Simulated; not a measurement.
**LaAg: response to strain**

Aim: deform LaAg (equal xx and yy strain of +1 %) and compute stress, forces and field gradients with LAPW, PAW and all-electron datasets made for the crystal.

Computed with an electronic-structure code (DFT PBEsol, scalar-relativistic, unless a step's input says otherwise).

## (1) Starting point

The structure is cubic, space group Pm-3m (No. 221). Conventional cell: a = 3.760 Å, b = 3.760 Å, c = 3.760 Å, α = 90.00°, β = 90.00°, γ = 90.00°. La (site symmetry m-3m) has 8 Ag at 3.26 Å as nearest neighbours. Ag (site symmetry m-3m) has 8 La at 3.26 Å as nearest neighbours.

As a file:

```xyz
2
Lattice="3.7600 0.0000 0.0000 0.0000 3.7600 0.0000 0.0000 0.0000 3.7600" Properties=species:S:1:pos:R:3 pbc="T T T"
La    1.8800    1.8800    1.8800
Ag    0.0000    0.0000    0.0000
```

Atoms are numbered in the order of the input: La1, Ag2.

## (2) After the deformation

Space group Pm-3m before, P4/mmm after.

## (3) All-electron LAPW

input.yaml

```yaml
crystal:
  lattice:
    - [3.7976, 0.0, 0.0]
    - [0.0, 3.7976, 0.0]
    - [0.0, 0.0, 3.76]
  atoms:
    - { symbol: La, position: [0.5, 0.5, 0.5] }
    - { symbol: Ag, position: [0.0, 0.0, 0.0] }
kpoints:
  mp_grid: { grid: [9, 9, 9] }
  band_path:
    path:
      - [0.0, 0.0, 0.0]
      - [0.0, 0.5, 0.0]
      - [0.5, 0.5, 0.0]
      - [0.0, 0.0, 0.0]
      - [0.0, 0.0, 0.5]
      - [0.0, 0.5, 0.5]
      - [0.5, 0.5, 0.5]
      - [0.0, 0.0, 0.5]
      - [0.0, 0.5, 0.0]
    npoints: 5
scf:
  occupations: { method: fermi_dirac, width: 0.08 }
hamiltonian:
  xc: pbesol
  pseudopotentials: { kind: all_electron, lapw: { basis_error: 0.00025 } }
output:
  forces: true
  stress: true
  eigenvalues: true
```

Started as:

```bash
$ dft run input.yaml --threads 1 --pin off --max-ram 3072MiB --backend cpu --events-out ev --progress --plain --runs-dir out
```

Output (excerpt; [...] marks lines left out):

```text
LAPW: plane waves up to 7.095 Å⁻¹, error target 2.5e-4 eV per atom; small_component_spin mean_spin; Ag in spheres of 1.693 Å, 19 of its electrons in bands, Dirac shells []; La in spheres of 1.585 Å, 29 of its electrons in bands, Dirac shells []
[...]
Pseudopotentials: kind: all_electron
Pseudopotential: La, LAPW, valence charge 29, Koelling and Harmon's equation, gaussian nucleus
Pseudopotential: Ag, LAPW, valence charge 19, Koelling and Harmon's equation, gaussian nucleus
Functional definition: PBEsol
[...]
Crystal: 2 atoms, lattice volume = 54.226 Å³
Basis set: ecut = 191.77544685056233 eV, 341 PW (Γ), exchange–correlation at level 2
Bands: 29, of which v1, the nominal top of the filled ones, is band 24 counted from 1 (23 counted from 0)
Symmetry: 16 space group operations
Space group: P4/mmm (ITA 123), of the structure as read, at distance tolerance 3.8e-5 Å
k-points: 75 of 729
[...]
SCF iter   1: F=—  HF=-375608.754177 eV  |F-HF|=—  |Δ(HF+E_count)|=         —  Δρ=1.71e-2  dr2=2.67e-1  ethr=5.56e-4  ⟨swp⟩=2.4  Hψ=13905  notcnv=0
[...]
the basis was enlarged: its passes take 313.4 KiB over the memory plan, 1 of 1 planned eigensolver slots
[...]
SCF iter  11: F=-375607.889733 eV  HF=-375607.889733 eV  |F-HF|=6.34e-8  |Δ(HF+E_count)|=   6.19e-7  Δρ=3.17e-6  dr2=1.08e-8  ethr=1.07e-9  ⟨swp⟩=2.9  Hψ=7236  notcnv=0
[...]
NSCF: frozen V_eff on 41 k-points
SCF converged after 11 iterations
Free energy (F): -375607.889733 eV
[...]
E sigma→0 (E₀):  -375607.870764 eV
Entropy (-TS):   -0.037939 eV (-18.969 meV/atom)
Fermi energy:    15.532845 eV
[...]
--- Forces (eV/Å), atoms counted from 1 ---
  atom   1  La    -0.00000000     0.00000000     0.00000000
  atom   2  Ag    -0.00000000    -0.00000000     0.00000000
[...]
--- Stress (GPa, compression-positive) ---
       -1.454012       0.000000       0.000000
        0.000000      -1.454012       0.000000
        0.000000       0.000000      -1.234044
  P = ⅓ Tr σ = -1.3807 GPa (-13.807 kbar)
--- Band table (eV; the first three rows and the last of 75) ---
[...]
```

Run time: 21 s. Hardware: 1 thread of Intel Xeon 6975P-C (Granite Rapids), shared host; peak memory 0.47 GiB.

In short: pressure -1.38 GPa; no gap.

## (4) PAW on the default files

input.yaml

```yaml
crystal:
  lattice:
    - [3.7976, 0.0, 0.0]
    - [0.0, 3.7976, 0.0]
    - [0.0, 0.0, 3.76]
  atoms:
    - { symbol: La, position: [0.5, 0.5, 0.5] }
    - { symbol: Ag, position: [0.0, 0.0, 0.0] }
kpoints:
  mp_grid: { grid: [9, 9, 9] }
scf:
  occupations: { method: fermi_dirac, width: 0.08 }
hamiltonian:
  xc: pbesol
  pseudopotentials: { kind: paw }
output:
  forces: true
  stress: true
  eigenvalues: true
  efg: { contact_densities: true }
```

Started as:

```bash
$ dft run input.yaml --threads 1 --pin off --max-ram 3072MiB --backend cpu --events-out ev --progress --plain --runs-dir out
```

Output (excerpt; [...] marks lines left out):

```text
Ag, La: output.efg is read without spin–orbit coupling, which moves field gradients at and beside such atoms by some per cent and up to a factor of two; PAW files take it under magnetization.noncollinear and magnetization.spin_orbit
[...]
Pseudopotentials: kind: paw
Pseudopotential: La, paw, valence charge 11, recommended cutoff 420 eV (normal)
Pseudopotential: Ag, paw, valence charge 19, recommended cutoff 420 eV (normal)
Functional definition: PBEsol
[...]
Crystal: 2 atoms, lattice volume = 54.226 Å³
Basis set: ecut = 420 eV, 1037 PW (Γ), exchange–correlation on 54×54×54 points (8 copies of the dense FFT grid, shifted against one another)
Bands: 19, of which v1, the nominal top of the filled ones, is band 15 counted from 1 (14 counted from 0)
Symmetry: 16 space group operations
Space group: P4/mmm (ITA 123), of the structure as read, at distance tolerance 3.8e-5 Å
k-points: 75 of 729
[...]
  atom   1  La     0.00000000     0.00000000     0.00000000
  atom   2  Ag     0.00000000    -0.00000000     0.00000000
[...]
--- Stress (GPa, compression-positive) ---
       -1.464912       0.000000       0.000000
        0.000000      -1.464912       0.000000
        0.000000       0.000000      -1.244929
  P = ⅓ Tr σ = -1.3916 GPa (-13.916 kbar)
--- PAW observables at the nuclei: V_zz in 10²¹ V/m², potentials from the cell's mean, atoms counted from 1 ---
  atom   1  La V_zz =    +0.588067   η = 0.0000   by run symmetry: allowed
            electrostatic potential = -9877.494440 V   contact ρ = 2244061.221952 e/Å³
  atom   2  Ag V_zz =    -0.120559   η = 0.0000   by run symmetry: allowed
            electrostatic potential = -7479.356589 V   contact ρ = 947053.492253 e/Å³
--- Band table (eV; the first three rows and the last of 75) ---
  k-point 0: bands = ["-79.2322", "-42.7122", "-42.7122", "-42.7087", "-20.0169", "-3.3791", "-3.3791", "-3.3494", "7.7772", "7.7880", "7.7950", "8.4192", "8.4373", "8.4373", "13.1945", "13.2301", "14.5638", "14.5638", "14.5861"]
[...]
```

Wall time 3.9 s (1 thread of Intel Xeon 6975P-C (Granite Rapids), shared host); peak memory 0.48 GiB.

Result: pressure -1.39 GPa; no gap; Vzz La1 0.59 (η = 0.00), Ag2 -0.12 (η = 0.00) (10²¹ V/m²).

## (5) All-electron PAW on datasets made for the crystal

input.yaml: that of step 4 with these lines changed.

```diff
@@ -14,3 +14,3 @@
   xc: pbesol
-  pseudopotentials: { kind: paw }
+  pseudopotentials: { kind: all_electron, datasets: crystal }
 output:
```

Started as:

```bash
$ dft run input.yaml --threads 1 --pin off --max-ram 3072MiB --backend cpu --events-out ev --progress --plain --runs-dir out
```

Output (excerpt; [...] marks lines left out):

```text
[...]
band count auto-derived: 24 (N_el = 22.0; filled up to band 11; 15 by the electrons, moments and atoms)
Ag, La: output.efg is read without spin–orbit coupling, which moves field gradients at and beside such atoms by some per cent and up to a factor of two; PAW files take it under magnetization.noncollinear and magnetization.spin_orbit
[...]
Pseudopotentials: kind: all_electron
Pseudopotential: La, paw, valence charge 11, recommended cutoff 260 eV (normal), Koelling and Harmon's equation, gaussian nucleus
Pseudopotential: Ag, paw, valence charge 19, recommended cutoff 260 eV (normal), Koelling and Harmon's equation, gaussian nucleus
Functional definition: PBEsol
[...]
Crystal: 2 atoms, lattice volume = 54.226 Å³
Basis set: ecut = 260 eV, 485 PW (Γ), exchange–correlation on 40×40×40 points (8 copies of the dense FFT grid, shifted against one another)
[...]
--- Forces (eV/Å), atoms counted from 1 ---
  atom   1  La     0.00000000    -0.00000000     0.00000000
  atom   2  Ag    -0.00000000     0.00000000     0.00000000
[...]
--- Stress (GPa, compression-positive) ---
       -1.453996       0.000000       0.000000
        0.000000      -1.453996       0.000000
        0.000000       0.000000      -1.234120
  P = ⅓ Tr σ = -1.3807 GPa (-13.807 kbar)
  It holds what live shells' own plane waves past their cutoff add
--- PAW observables at the nuclei: V_zz in 10²¹ V/m², potentials from the cell's mean, atoms counted from 1 ---
  atom   1  La V_zz =    +0.586561   η = 0.0000   by run symmetry: allowed
            electrostatic potential = -9875.350432 V   contact ρ = 2243609.707850 e/Å³
  atom   2  Ag V_zz =    -0.120489   η = 0.0000   by run symmetry: allowed
            electrostatic potential = -7477.502737 V   contact ρ = 947046.978488 e/Å³
--- Band table (eV; the first three rows and the last of 75) ---
[... band rows left out ...]
[...]
```

Wall time 9.7 s (1 thread of Intel Xeon 6975P-C (Granite Rapids), shared host); peak memory 0.62 GiB.

In short: pressure -1.38 GPa; no gap; Vzz La1 0.59 (η = 0.00), Ag2 -0.12 (η = 0.00) (10²¹ V/m²).

## (6) Stress and forces compared

Stress (GPa, compression positive):

```csv
method,xx,yy,zz,yz,xz,xy
LAPW,-1.45,-1.45,-1.23,0.00,0.00,0.00
PAW,-1.46,-1.46,-1.24,0.00,0.00,0.00
crystal datasets,-1.45,-1.45,-1.23,0.00,0.00,0.00
```

```
          method  pressure (GPa)  Vzz La1 (10²¹ V/m²)  Vzz Ag2 (10²¹ V/m²)  SCF cycles, all passes
            LAPW           -1.38                    –                    –                      11
             PAW           -1.39                 0.59                -0.12                       6
crystal datasets           -1.38                 0.59                -0.12                      10
```

## (7) Outcome

| quantity | value |
| --- | --- |
| pressure | LAPW -1.38, PAW -1.39, crystal datasets -1.38 GPa |
| largest shear or deviatoric stress (LAPW) | 0.15 GPa |

In words: The largest part of the stress beyond the pressure is 0.15 GPa in size, in the zz component; the atoms are carried along and not relaxed. No run of the undeformed cell stands beside it, so the pressure holds what the given cell had before the change. PAW: stress within 0.01 GPa of LAPW. Crystal datasets: stress within 0.01 GPa of LAPW. Spin-orbit coupling is left out, though the cell holds La; in elements this heavy it can shift bands and gaps by tenths of an eV.
